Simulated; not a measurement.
# MgO: rattled cells

The task, for MgO: see what random moves of the atoms cost.

Program: an electronic-structure code. Level of theory: DFT PBE, scalar-relativistic, plane waves, PAW. These are calculated values, not measurements.

2 further runs of the same task are left out: 2 set aside as unsound or not needed.

## Step 1: The system as given

Symmetry: P-6m2, No. 187, hexagonal system. Conventional cell: a = 2.938 Å, b = 2.938 Å, c = 2.680 Å, α = 90.00°, β = 90.00°, γ = 120.00°. Mg (site symmetry -6m2) has 6 O at 2.16 Å as nearest neighbours. Around O (site symmetry -6m2) lie 6 Mg at 2.16 Å.

Structure file:

```cif
data_structure
_symmetry_space_group_name_H-M 'P 1'
_symmetry_Int_Tables_number 1
_cell_length_a 3.9764
_cell_length_b 3.9764
_cell_length_c 5.0883
_cell_angle_alpha 90.000
_cell_angle_beta 90.000
_cell_angle_gamma 95.258
_cell_volume 80.11
loop_
_atom_site_label
_atom_site_type_symbol
_atom_site_fract_x
_atom_site_fract_y
_atom_site_fract_z
_atom_site_occupancy
Mg1 Mg 0.50000 0.50000 0.00000 1
Mg2 Mg 0.25000 0.75000 0.50000 1
Mg3 Mg 0.75000 0.25000 0.50000 1
Mg4 Mg 0.00000 0.00000 0.00000 1
O1 O 0.75000 0.75000 0.33333 1
O2 O 0.50000 0.00000 0.83333 1
O3 O 0.00000 0.50000 0.83333 1
O4 O 0.25000 0.25000 0.33333 1
```

It goes back to an entry of the Materials Project, which need not be the stable form.

It is built from the cell relaxed beforehand with the same method (10.01 Å³/atom).

## Step 2: The reference cell

The cell is repeated 4 times, 8 atoms in all. The reference gives a free energy of -9973.8505 eV, pressure -0.01 GPa, largest force 0.000 eV/Å and gap on the mesh 3.02 eV. It was computed beforehand with the settings of the runs below.

## Step 3: The scan: rattled cells

All atoms are moved at random with no net shift, in some cells together with a random strain.

## Step 4: rms move = 0.049 Å

Contents of input.yaml:

```yaml
crystal:
  lattice:
    - [1.3691293126, 2.5547124658, 3.0035417828]
    - [-1.4161386787, -2.3141892275, 2.8009602314]
    - [4.5190261647, -2.6313989825, -0.1528249266]
  atoms:
    - { symbol: Mg, position: [0.4938576572, 0.4961503938, 0.0074898211] }
    - { symbol: Mg, position: [0.2392543454, 0.7531211928, 0.4940604873] }
    - { symbol: Mg, position: [0.7476666933, 0.2510364313, 0.506373142] }
    - { symbol: Mg, position: [-0.0034893381, 0.0005299381, 0.0053178707] }
    - { symbol: O, position: [0.7603242331, 0.7380595956, 0.3304296375] }
    - { symbol: O, position: [0.5119722753, 1.0066979942, 0.8211567164] }
    - { symbol: O, position: [0.0029132323, 0.4993050512, 0.8355392409] }
    - { symbol: O, position: [0.2475009016, 0.255099403, 0.3329664172] }
basis:
  ecutwfc: 420
kpoints:
  mp_grid: { grid: [6, 6, 6] }
hamiltonian:
  xc: pbe
scf:
  occupations: { method: gaussian, width: 0.05 }
output:
  forces: true
  stress: true
  eigenvalues: true
```

Run with:

```console
> dft run input.yaml --threads 1 --pin off --max-ram 2560MiB --backend cpu --events-out ev --progress --plain --runs-dir out
```

Log, cut to the lines that bear on the results:

```text
Warning: RAYON_NUM_THREADS=1 ignored (pool sized by the plan → 1); use --threads N
[...]
Pseudopotentials: kind: paw
Pseudopotential: Mg, paw, valence charge 10, recommended cutoff 420 eV (normal), Mg.paw
Pseudopotential: O, paw, valence charge 6, recommended cutoff 420 eV (normal), O.paw
Functional definition: PBE
[...]
Crystal: 8 atoms, lattice volume = 84.962 Å³
Basis set: ecut = 420 eV, 1657 PW (Γ), exchange–correlation on 60×54×72 points (8 copies of the dense FFT grid, shifted against one another)
Bands: 40, of which v1, the nominal top of the filled ones, is band 32 counted from 1 (31 counted from 0)
Symmetry: 1 space group operations
Space group: P1 (ITA 1), of the structure as read, at distance tolerance 4.4e-5 Å
k-points: 112 of 216 (time reversal used)
[...]
SCF iter   1: F=—  HF=-9972.822489 eV  |F-HF|=—  |Δ(HF+E_count)|=         —  Δρ=1.92e-3  dr2=2.23e-3  ethr=1.77e-3  ⟨swp⟩=6.7  Hψ=19542  notcnv=0  defer=18
[...]
SCF iter   6: F=-9972.822869 eV  HF=-9972.822869 eV  |F-HF|=1.28e-9  |Δ(HF+E_count)|=   1.40e-7  Δρ=2.14e-6  dr2=4.81e-9  ethr=1.56e-10  ⟨swp⟩=8.1  Hψ=16756  notcnv=0
[...]
SCF converged after 6 iterations
Free energy (F): -9972.822869 eV
[...]
E sigma→0 (E₀):  -9972.822869 eV
Fermi energy:    8.571371 eV
[...]
--- Forces (eV/Å), atoms counted from 1 ---
  atom   1  Mg    -0.41809287     0.21824994     0.13682171
  atom   2  Mg     0.45145923    -0.04593743     0.14245819
  atom   3  Mg     0.02642730    -0.15776737    -0.06062783
  atom   4  Mg    -0.39759878     0.05428928    -0.07559738
  atom   5  O     -0.29996786    -0.45599622     0.02289125
  atom   6  O      0.37774878    -0.17941486    -0.20098872
  atom   7  O      0.11963249     0.05761498     0.17432714
  atom   8  O      0.14039462     0.50896093    -0.13929275
[...]
--- Stress (GPa, compression-positive) ---
        2.925895       7.798483      -0.252506
        7.798484      11.858581       1.976267
       -0.252506       1.976266     -35.709950
  P = ⅓ Tr σ = -6.9752 GPa (-69.752 kbar)
--- Band table (eV; the first three rows and the last of 112) ---
[...]
```

Wall time 12 s (1 thread of Intel Xeon 6975P-C (Granite Rapids), shared host); peak memory 0.55 GiB.

## Step 5: A run with other settings

Changes to input.yaml since step 4:

```diff
@@ -17,3 +17,3 @@
 kpoints:
-  mp_grid: { grid: [6, 6, 6] }
+  mp_grid: { grid: [6, 5, 7] }
 hamiltonian:
@@ -22,5 +22,6 @@
   occupations: { method: gaussian, width: 0.05 }
+  max_iter: 100
 output:
   forces: true
+  eigenvalues: true
   stress: true
-  eigenvalues: true
```

Run with:

```console
> dft run input.yaml --threads 1 --pin off --max-ram 2560MiB --backend cpu --events-out ev --progress --plain --runs-dir out
```

Log, cut to the lines that bear on the results:

```text
Warning: RAYON_NUM_THREADS=1 ignored (pool sized by the plan → 1); use --threads N
[...]
[... 4 set-up lines as earlier in the session ...]
[...]
Crystal: 8 atoms, lattice volume = 84.962 Å³
Basis set: ecut = 420 eV, 1657 PW (Γ), exchange–correlation on 60×54×72 points (8 copies of the dense FFT grid, shifted against one another)
Bands: 40, of which v1, the nominal top of the filled ones, is band 32 counted from 1 (31 counted from 0)
[... 2 set-up lines as earlier in the session ...]
k-points: 106 of 210 (time reversal used)
[...]
SCF iter   6: F=-9972.822771 eV  HF=-9972.822771 eV  |F-HF|=1.35e-9  |Δ(HF+E_count)|=   1.44e-7  Δρ=2.15e-6  dr2=4.85e-9  ethr=1.56e-10  ⟨swp⟩=8.1  Hψ=15780  notcnv=0
[...]
SCF converged after 6 iterations
Free energy (F): -9972.822771 eV
[...]
E sigma→0 (E₀):  -9972.822771 eV
Fermi energy:    8.524221 eV
[...]
--- Forces (eV/Å), atoms counted from 1 ---
  atom   1  Mg    -0.41812192     0.21829402     0.13681211
  atom   2  Mg     0.45143951    -0.04590852     0.14245694
  atom   3  Mg     0.02640656    -0.15775287    -0.06062766
  atom   4  Mg    -0.39763961     0.05432391    -0.07559758
  atom   5  O     -0.29995136    -0.45600967     0.02283582
  atom   6  O      0.37776816    -0.17947909    -0.20096492
  atom   7  O      0.11967986     0.05760289     0.17431785
  atom   8  O      0.14042191     0.50892878    -0.13924056
[...]
--- Stress (GPa, compression-positive) ---
        2.925567       7.799406      -0.252322
        7.799407      11.858932       1.976341
       -0.252322       1.976340     -35.711806
  P = ⅓ Tr σ = -6.9758 GPa (-69.758 kbar)
--- Band table (eV; the first three rows and the last of 106) ---
[...]
```

Wall time 11 s (1 thread of Intel Xeon 6975P-C (Granite Rapids), shared host); peak memory 0.53 GiB.

## Step 6: Can this result be trusted?

The program finished normally. That alone doesn't make the input a sound one.

The suspect setting: kpoints.mp_grid.grid is [6, 5, 7]. What could go wrong: uneven k-mesh. No harm here: the energy lies within 1 meV an atom of the sound run's.

The way back: set kpoints.mp_grid.grid to [6, 6, 6].

```
    run     ending  energy change  pressure (GPa)  gap (eV)  force (eV/Å)  cycles  time
 step 4  converged              0            -7.0      1.75          0.55       6  12 s
altered  converged   0.0 meV/atom            -7.0      1.84          0.55       6  11 s
```

Changing the k-point mesh moves the energy by 0.0 meV/atom, and the gap on the mesh goes from 1.75 to 1.84 eV. The energy is not variational in the mesh, so the sign tells nothing. A gap read on a mesh depends on which points the mesh holds, and a coarse mesh shifts the density too.

## Step 7: Point rms move = 0.050 Å

Contents of input.yaml:

```yaml
crystal:
  lattice:
    - [1.4636547923, 2.3354005636, 2.5894379183]
    - [-1.3351205377, -2.3476857671, 2.5306482586]
    - [4.3805154767, -2.4468244199, 0.1115112114]
  atoms:
    - { symbol: Mg, position: [0.501328679, 0.4925586126, 0.0064627573] }
    - { symbol: Mg, position: [0.255767717, 0.7468826286, 0.5043089224] }
    - { symbol: Mg, position: [0.7570379824, 0.2673358712, 0.4972168604] }
    - { symbol: Mg, position: [-0.0055881955, -0.0044213886, 0.0038887544] }
    - { symbol: O, position: [0.7449932438, 0.7511505104, 0.3300788795] }
    - { symbol: O, position: [0.5028841686, 1.0102886147, 0.8237321106] }
    - { symbol: O, position: [-0.006396833, 0.4861959119, 0.8399290516] }
    - { symbol: O, position: [0.2499732376, 0.2500092392, 0.327715997] }
basis:
  ecutwfc: 420
kpoints:
  mp_grid: { grid: [6, 6, 6] }
hamiltonian:
  xc: pbe
scf:
  occupations: { method: gaussian, width: 0.05 }
output:
  forces: true
  stress: true
  eigenvalues: true
```

Run with:

```console
> dft run input.yaml --threads 1 --pin off --max-ram 2560MiB --backend cpu --events-out ev --progress --plain --runs-dir out
```

Log, cut to the lines that bear on the results:

```text
[...]
SCF converged after 6 iterations
Free energy (F): -9972.874751 eV
[...]
E sigma→0 (E₀):  -9972.874751 eV
Fermi energy:    11.761667 eV
[...]
--- Forces (eV/Å), atoms counted from 1 ---
  atom   1  Mg    -0.59133526    -0.28130336     0.00143817
  atom   2  Mg    -0.05814674    -0.56398950     0.23512071
  atom   3  Mg     0.51810502     0.17536766    -0.84278958
  atom   4  Mg    -0.07614683     0.36591837     0.05677298
  atom   5  O      0.08580385     0.05028278     0.43166014
  atom   6  O      0.34672199     0.28340476    -0.91343586
  atom   7  O     -0.48986621     0.02167599     1.08809453
  atom   8  O      0.26492126    -0.05141609    -0.05687452
[...]
--- Stress (GPa, compression-positive) ---
       15.240506       6.305905      -1.365073
        6.305905      31.332428       0.622043
       -1.365076       0.622043      30.479029
  P = ⅓ Tr σ = 25.6840 GPa (256.840 kbar)
--- Band table (eV; the first three rows and the last of 112) ---
[...]
```

Wall time 12 s (1 thread of Intel Xeon 6975P-C (Granite Rapids), shared host); peak memory 0.5 GiB.

## Step 8: Changing settings: xc_grid 3, occupations.method tetrahedron_uncorrected, width left out

Changes to input.yaml since step 7:

```diff
@@ -16,2 +16,3 @@
   ecutwfc: 420
+  xc_grid: 3
 kpoints:
@@ -21,6 +22,6 @@
 scf:
-  occupations: { method: gaussian, width: 0.05 }
+  occupations: { method: tetrahedron_uncorrected }
 output:
   forces: true
+  eigenvalues: true
   stress: true
-  eigenvalues: true
```

Run with:

```console
> dft run input.yaml --threads 1 --pin off --max-ram 2560MiB --backend cpu --events-out ev --progress --plain --runs-dir out
```

Log, cut to the lines that bear on the results:

```text
Warning: RAYON_NUM_THREADS=1 ignored (pool sized by the plan → 1); use --threads N
[...]
[... 4 set-up lines as earlier in the session ...]
[...]
Crystal: 8 atoms, lattice volume = 70.006 Å³
Basis set: ecut = 420 eV, 1377 PW (Γ), exchange–correlation on 81×75×108 points (27 copies of the dense FFT grid, shifted against one another)
Bands: 40, of which v1, the nominal top of the filled ones, is band 32 counted from 1 (31 counted from 0)
[... 1 set-up line as earlier in the session ...]
Space group: P1 (ITA 1), of the structure as read, at distance tolerance 4.1e-5 Å
k-points: 112 of 216 (time reversal used)
[...]
SCF iter   6: F=-9972.874812 eV  HF=-9972.874812 eV  |F-HF|=2.95e-8  |Δ(HF+E_count)|=   1.88e-7  Δρ=1.06e-5  dr2=3.52e-8  ethr=1.56e-10  ⟨swp⟩=5.3  Hψ=21132  notcnv=0
[...]
SCF converged after 6 iterations
Free energy (F): -9972.874812 eV
[...]
E sigma→0 (E₀):  -9972.874812 eV
Fermi energy:    9.785679 eV
[...]
--- Forces (eV/Å), atoms counted from 1 ---
  atom   1  Mg    -0.59133266    -0.28130000     0.00143455
  atom   2  Mg    -0.05814981    -0.56398189     0.23512236
  atom   3  Mg     0.51810218     0.17536612    -0.84278577
  atom   4  Mg    -0.07614567     0.36591604     0.05677314
  atom   5  O      0.08580678     0.05028307     0.43165635
  atom   6  O      0.34671754     0.28339960    -0.91343348
  atom   7  O     -0.48986006     0.02167366     1.08808977
  atom   8  O      0.26491837    -0.05141832    -0.05687392
[...]
--- Stress (GPa, compression-positive) ---
       15.240730       6.305889      -1.365005
        6.305889      31.332601       0.622017
       -1.365009       0.622018      30.479284
  P = ⅓ Tr σ = 25.6842 GPa (256.842 kbar)
--- Band table (eV; the first three rows and the last of 112) ---
[...]
```

Run time: 12 s. Hardware: 1 thread of Intel Xeon 6975P-C (Granite Rapids), shared host; peak memory 0.51 GiB.

```
    run     ending       energy change  pressure (GPa)  gap (eV)  force (eV/Å)  cycles  time
 step 7  converged                   0            25.7      3.95          1.19       6  12 s
variant  converged  0.0 meV/atom (σ→0)            25.7      3.95          1.19       6  12 s
```

Changing the numerical grids and smearing hardly moves the energy: 0.0 meV/atom.

## Step 9: Point rms move = 0.112 Å

Contents of input.yaml:

```yaml
crystal:
  lattice:
    - [1.3498803895, 2.5123297809, 2.5931861826]
    - [-1.6434155091, -2.6315126409, 2.8672306945]
    - [4.4350798479, -2.5402454659, -0.1847664517]
  atoms:
    - { symbol: Mg, position: [0.5094520454, 0.5129600264, -0.0223817676] }
    - { symbol: Mg, position: [0.2412016186, 0.7502231787, 0.4960629496] }
    - { symbol: Mg, position: [0.7342769916, 0.2321247334, 0.5190608923] }
    - { symbol: Mg, position: [-0.0049097144, -0.013782505, -0.0188823914] }
    - { symbol: O, position: [0.7854979853, 0.7318626297, 0.3469301906] }
    - { symbol: O, position: [0.4955367076, 1.0203217214, 0.826169853] }
    - { symbol: O, position: [-0.0130050379, 0.5132896344, 0.841143109] }
    - { symbol: O, position: [0.2519494038, 0.2530005809, 0.3452304978] }
basis:
  ecutwfc: 420
kpoints:
  mp_grid: { grid: [6, 6, 6] }
hamiltonian:
  xc: pbe
scf:
  occupations: { method: gaussian, width: 0.05 }
output:
  forces: true
  stress: true
  eigenvalues: true
  write_density: true
  write_potential: true
  elf: true
  volumetric_format: npy
```

Run with:

```console
> dft run input.yaml --threads 1 --pin off --max-ram 2560MiB --backend cpu --events-out ev --progress --plain --runs-dir out
```

Log:

```text
Warning: RAYON_NUM_THREADS=1 ignored (pool sized by the plan → 1); use --threads N
Engine: dft, x86_64-unknown-linux-gnu
[... 4 set-up lines as earlier in the session ...]
  parameter kappa = 0.804
  parameter beta = 0.06672455060314922
  exchange = pbe_x(kappa = kappa, mu = beta*pi^2/3)
  correlation = pbe_c(beta = beta)
Crystal: 8 atoms, lattice volume = 82.764 Å³
Basis set: ecut = 420 eV, 1605 PW (Γ), exchange–correlation on 54×60×72 points (8 copies of the dense FFT grid, shifted against one another)
Bands: 40, of which v1, the nominal top of the filled ones, is band 32 counted from 1 (31 counted from 0)
[... 2 set-up lines as earlier in the session ...]
k-points: 112 of 216 (time reversal used)
Non-local potential: Mg, projectors of the file, l = 0: 3, l = 1: 2, l = 2: 1
Non-local potential: O, projectors of the file, l = 0: 2, l = 1: 2, l = 2: 1
PAW form: soft (Blöchl's): semilocal exchange-correlation on the pseudo side does not see the compensation charge
PAW one-centre angular grid: Mg, 110 points (default); XC on 64 Gauss nodes
PAW one-centre angular grid: O, 110 points (default); XC on 64 Gauss nodes
Initial density: superposition of atomic densities (neutral atoms: chi_scale 0, normalization atom), corrected by the library's trained network
Initial wavefunctions: pseudopotential atomic-orbital guess
Functional: x = pbe(κ = 0.804, μ = 0.2195149727645171), c = pbe(β = 0.06672455060314922)
SCF iter   1: F=—  HF=-9973.225322 eV  |F-HF|=—  |Δ(HF+E_count)|=         —  Δρ=1.97e-3  dr2=3.16e-3  ethr=1.77e-3  ⟨swp⟩=6.9  Hψ=19534  notcnv=0  defer=16
preconditioner: auto → Resta (q_TF=auto, 2.614 Å⁻¹)  ε∞=3.6  [insulator: Δε(μ)=2.300 eV  Ē_g=14.203 eV  σ=0.050 eV  W_gap=1.00  n_scr=26 (ndim 8)  ℏωp=23.1 eV  f_vac=0.000  D(μ)=0.00/eV (n_scr^D=0)  ε∞_Penn≈3.6]
SCF iter   2: F=—  HF=-9973.225099 eV  |F-HF|=—  |Δ(HF+E_count)|=   2.23e-4  Δρ=9.49e-4  dr2=7.97e-4  ethr=4.94e-6  ⟨swp⟩=2.2  Hψ=7824  notcnv=0  defer=64
SCF iter   3: F=—  HF=-9973.225394 eV  |F-HF|=—  |Δ(HF+E_count)|=   2.95e-4  Δρ=2.35e-4  dr2=5.26e-5  ethr=1.25e-6  ⟨swp⟩=2.0  Hψ=5382  notcnv=0  defer=64
SCF iter   4: F=—  HF=-9973.225507 eV  |F-HF|=—  |Δ(HF+E_count)|=   1.13e-4  Δρ=5.88e-5  dr2=5.88e-6  ethr=8.21e-8  ⟨swp⟩=2.0  Hψ=7205  notcnv=0  defer=64
SCF iter   5: F=—  HF=-9973.225506 eV  |F-HF|=—  |Δ(HF+E_count)|=   9.09e-7  Δρ=1.97e-5  dr2=7.28e-7  ethr=9.18e-9  ⟨swp⟩=2.0  Hψ=5298  notcnv=0  defer=64
SCF iter   6: F=-9973.225506 eV  HF=-9973.225506 eV  |F-HF|=6.07e-9  |Δ(HF+E_count)|=   1.23e-7  Δρ=4.35e-6  dr2=2.53e-8  ethr=1.56e-10  ⟨swp⟩=12.7  Hψ=31965  notcnv=0
SCF 1 converged in 6 iterations: F = -9973.225506 eV  dr2 = 2.53e-8
SCF converged after 6 iterations
Free energy (F): -9973.225506 eV
Harris-Foulkes:  -9973.225506 eV  (|F-HF|=6.07e-9)
Internal energy: -9973.225506 eV  (E = F + TS)
E sigma→0 (E₀):  -9973.225506 eV
Fermi energy:    9.055351 eV
--- Per-component energies (eV) ---
  E_band       = -1251.528037
  E_kinetic    = 1015.542658
  E_local      = -6776.517674  (includes V_loc(G=0)·N_el)
  E_nonlocal   = 571.496449
  E_hartree    = 2362.738106
  E_xc         = -418.446577
  E_vxc        = -536.026679  (∫ρ·V_xc dr)
  E_paw        = -1800.341539  (= ΣΔE_a)
  E_vpaw       = -251.509914  (= ΣTr[D̂ρ^β])
  E_aug_tail   = 0.009822  (compensation charges beyond the density's cutoff)
  E_ewald      = -4927.706753
  E_smearing   = -0.000000  (= −TS)
  E_closure    = -0.000000  (closes the sum)
  Σ components = -9973.225506   (vs F -9973.225506, Δ=0.00e0)
--- Forces (eV/Å), atoms counted from 1 ---
  atom   1  Mg     1.33135620    -0.74017046    -0.81608338
  atom   2  Mg     0.27578687     1.17304357     0.34554899
  atom   3  Mg    -1.24307700     0.86868301     0.93590753
  atom   4  Mg     1.16243301    -0.86754922     0.88574788
  atom   5  O     -1.81079397    -1.39718757    -1.01945744
  atom   6  O      0.48673654     0.15313794    -0.53831565
  atom   7  O     -0.03448273     0.53479420     0.47979857
  atom   8  O     -0.16797484     0.27523166    -0.27316723
  max |Σ_I F_I| component: 2.07e-5 eV/Å
--- Stress (GPa, compression-positive) ---
        2.225519       0.181202       0.226849
        0.181200       0.066000       1.861020
        0.226851       1.861022      -3.574621
  P = ⅓ Tr σ = -0.4277 GPa (-4.277 kbar)
--- Band table (eV; the first three rows and the last of 112) ---
  k-point 0: bands = ["-66.1935", "-66.1755", "-65.6211", "-65.5943", "-32.9950", "-32.9781", "-32.9587", "-32.9453", "-32.9226", "-32.8629", "-32.4165", "-32.4011", "-32.3903", "-32.3634", "-32.3502", "-32.2845", "-9.9682", "-8.6667", "-8.5220", "-7.6432", "2.8325", "3.3460", "4.2932", "4.4324", "5.2087", "5.5691", "5.9040", "6.4839", "6.6242", "7.0909", "7.1478", "7.7959", "10.2251", "13.4307", "14.0793", "14.5325", "17.4721", "18.3847", "18.7923", "19.0197"]
  k-point 1: bands = ["-66.1935", "-66.1755", "-65.6211", "-65.5943", "-32.9950", "-32.9778", "-32.9589", "-32.9454", "-32.9226", "-32.8629", "-32.4165", "-32.4015", "-32.3902", "-32.3634", "-32.3502", "-32.2846", "-9.9291", "-8.6885", "-8.5543", "-7.6437", "3.0306", "3.3489", "4.1893", "4.4207", "4.9572", "5.8623", "5.9499", "6.5162", "6.6467", "6.7625", "7.0970", "7.7773", "10.7002", "13.3009", "13.9232", "14.3337", "17.4489", "18.5020", "18.9961", "19.2143"]
  k-point 2: bands = ["-66.1934", "-66.1755", "-65.6211", "-65.5943", "-32.9949", "-32.9773", "-32.9591", "-32.9455", "-32.9226", "-32.8629", "-32.4164", "-32.4022", "-32.3900", "-32.3634", "-32.3501", "-32.2846", "-9.8399", "-8.7736", "-8.5882", "-7.6446", "3.3283", "3.6024", "4.0351", "4.3503", "4.7594", "5.5844", "5.9523", "6.3675", "6.7178", "6.9052", "7.0337", "7.7540", "11.6415", "13.0665", "13.4416", "13.9821", "17.6127", "18.2771", "18.8983", "19.3946"]
  k-point 111: bands = ["-66.1918", "-66.1770", "-65.6201", "-65.5951", "-32.9929", "-32.9831", "-32.9692", "-32.9524", "-32.9143", "-32.8603", "-32.4191", "-32.4019", "-32.3935", "-32.3791", "-32.3390", "-32.2827", "-9.2855", "-8.8787", "-8.3171", "-7.9591", "2.4681", "2.5346", "3.0838", "3.6158", "5.3292", "6.0109", "6.1930", "6.4471", "6.5332", "6.8069", "7.4259", "7.8852", "13.8297", "13.9770", "14.6775", "14.8763", "17.1427", "17.2797", "17.3261", "18.3912"]
```

It took 17 s on 1 thread of Intel Xeon 6975P-C (Granite Rapids), shared host; peak memory 0.53 GiB.

Density in a lattice plane of the grid's cell (edges 3.85 and 5.11 Å, at 0.020 of the third edge), which holds Mg and O.

Ten even steps from '0' (0.05 e/Å³) to '9' (24.51 e/Å³):
```
851000000000000026
210000001110000002
000000012221000000
000000012221000000
000000001110000000
000000000000000000
000000000000000000
000000000000000000
000000000000000000
000000000000000000
000000000000000000
000000000000000000
000000000000000000
000000000000000000
000000000000000000
000000000000000000
000000000000000000
000000000000000000
431000000000000013
972000000000000027
```
Columns run along the first of these edges and rows up along the second, over one cell in 18 and 20 even steps from the bottom left corner. Atoms in the plane (fractional): Mg at (1.00, 0.98), O at (0.50, 0.83).

ELF in the same plane.

Ten even steps from '0' (0.02) to '9' (0.82):
```
344204899999841243
442027999899962134
210148996469983002
000269996469985100
001368999899975200
001246899999753100
000013578886310000
000000124431000000
000000001100000000
111111110000000011
112344321000001111
113566542100112221
024677653101223321
124677642101233211
123566531000122211
012344310000011100
000011100000000000
321000000111000012
444100123444200144
234201578887620243
```
Columns run along the first of these edges and rows up along the second, over one cell in 18 and 20 even steps from the bottom left corner. Atoms in the plane (fractional): Mg at (1.00, 0.98), O at (0.50, 0.83).

Both are smooth fields of the valence electrons: close to the nuclei they are not physical.

Outside the cores ELF peaks at 0.85 in the shell around O, 0.7 Å from O.

(Part 1 of 2 ends here.)
